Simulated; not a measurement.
# WCl+ (triplet): inputs that go wrong

3 inputs are run for WCl+ (triplet) as typed; the log has to tell whether the result can be used and what must change.

The runs use an electronic-structure code, Gaussian basis; the settings change from run to run.

10 further runs of the same task are left out: 3 that didn't finish, 7 set aside as unsound or not needed. Runs told in other sessions of the task aren't counted.

**1. What is computed**

The geometry is a PBE0/def2-TZVP stationary point (not a proven minimum). No spin-orbit coupling is included. Elements past krypton take def2 core potentials.

2 atoms, charge 1, spin multiplicity 3.

Atoms are counted from 1 here; the program's logs count them from 0.

Bond lengths: W1–Cl2 2.143 Å.

Coordinates:

```xyz
2

W     0.0000    0.0000    0.0000
Cl    0.0000    0.0000    2.1428
```

**2. Attempt 1**

The input, in.yaml:

```yaml
crystal:
  periodic: [false, false, false]
  atoms:
    - {symbol: W, position_ang: [0.000000, 0.000000, 0.000000]}
    - {symbol: Cl, position_ang: [0.000000, 0.000000, 2.142800]}
basis:
  gaussian: {orbitals: def2-SVP}
total_charge: 1
magnetization: {spin_polarized: false, initial_magnetization: 2}
hamiltonian: {xc: {name: PBE0}}
correlation: {method: mp2, frozen_orbitals: {W: 20}}
output: {forces: true}
```

Started as:

```bash
$ dft run in.yaml --threads 1 --pin off --events-out ev --progress --plain --max-ram 2393MiB
```

Standard output:

```text
Functional definition: PBE0
  name "PBE0"
  cite "Adamo & Barone, J. Chem. Phys. 110, 6158 (1999) doi:10.1063/1.478522"
  cite "Perdew, Burke & Ernzerhof, Phys. Rev. Lett. 77, 3865 (1996) doi:10.1103/PhysRevLett.77.3865"
  parent pbe
  parameter a = 0.25
  parameter kappa = 0.804
  parameter beta = 0.06672455060314922
  exchange = (1 - a)*pbe_x(kappa = kappa, mu = beta*pi^2/3) + a*exact_x
  correlation = pbe_c(beta = beta)
Error: "frozen_orbitals" has no count for Cl
```

Wall time 0.06 s (1 thread of Intel Xeon 6975P-C, shared host).

Diagnosis: The run was refused. The frozen-orbital counts are incomplete or too large. Fix: leave frozen_orbitals out, or give each element a count that its core has.

**3. Attempt 2**

The input, in.yaml:

```yaml
crystal:
  periodic: [false, false, false]
  atoms:
    - {symbol: W, position_ang: [0.000000, 0.000000, 0.000000]}
    - {symbol: Cl, position_ang: [0.000000, 0.000000, 2.142800]}
basis:
  gaussian: {orbitals: def2-mTZVP}
total_charge: 1
magnetization: {spin_polarized: false, initial_magnetization: 2}
correlation: {method: mp2, frozen_orbitals: {W: 9}}
accuracy: high
scf: {lower_state_search: full}
output: {forces: true}
```

The command is unchanged.

Standard output:

```text
Functional definition: HF
  name "HF"
  cite "Fock, Z. Phys. 61, 126 (1930) doi:10.1007/BF01340294"
  parent pbe
  exchange = exact_x
  correlation = 0
Error: "frozen_orbitals" has no count for Cl
```

Wall time 0.06 s (1 thread of Intel Xeon 6975P-C, shared host).

Diagnosis: The run was refused. The frozen-orbital counts are incomplete or too large. To mend it, leave frozen_orbitals out, or give each element a count that its core has.

**4. Attempt 3**

The input, in.yaml:

```yaml
crystal:
  periodic: [false, false, false]
  atoms:
    - {symbol: W, position_ang: [0.000000, 0.000000, 0.000000]}
    - {symbol: Cl, position_ang: [0.000000, 0.000000, 2.142800]}
basis:
  gaussian: {orbitals: def2-mTZVP}
total_charge: 1
magnetization: {spin_polarized: false, initial_magnetization: 2}
correlation: {method: sc_nevpt2, electrons: outside_noble_gas}
scf: {lower_state_search: full}
output: {forces: true}
```

Launched as before.

Standard output:

```text
Error: this correlation method needs an active space: name one as the reference
```

It took 0.03 s on 1 thread of Intel Xeon 6975P-C, shared host.

**Diagnosis.** The run was refused. This method needs an active space and has none. Fix: add an active_space block.

**5. How the runs ended**

```csv
attempt,level,ended,cause,time
1,MP2/def2-SVP,refused,the frozen-orbital counts are incomplete or too large,0.06 s
2,MP2 on ROHF/def2-mTZVP,refused,the frozen-orbital counts are incomplete or too large,0.06 s
3,'sc_nevpt2'/def2-mTZVP,refused,this method needs an active space and has none,0.03 s
```

3 refused.
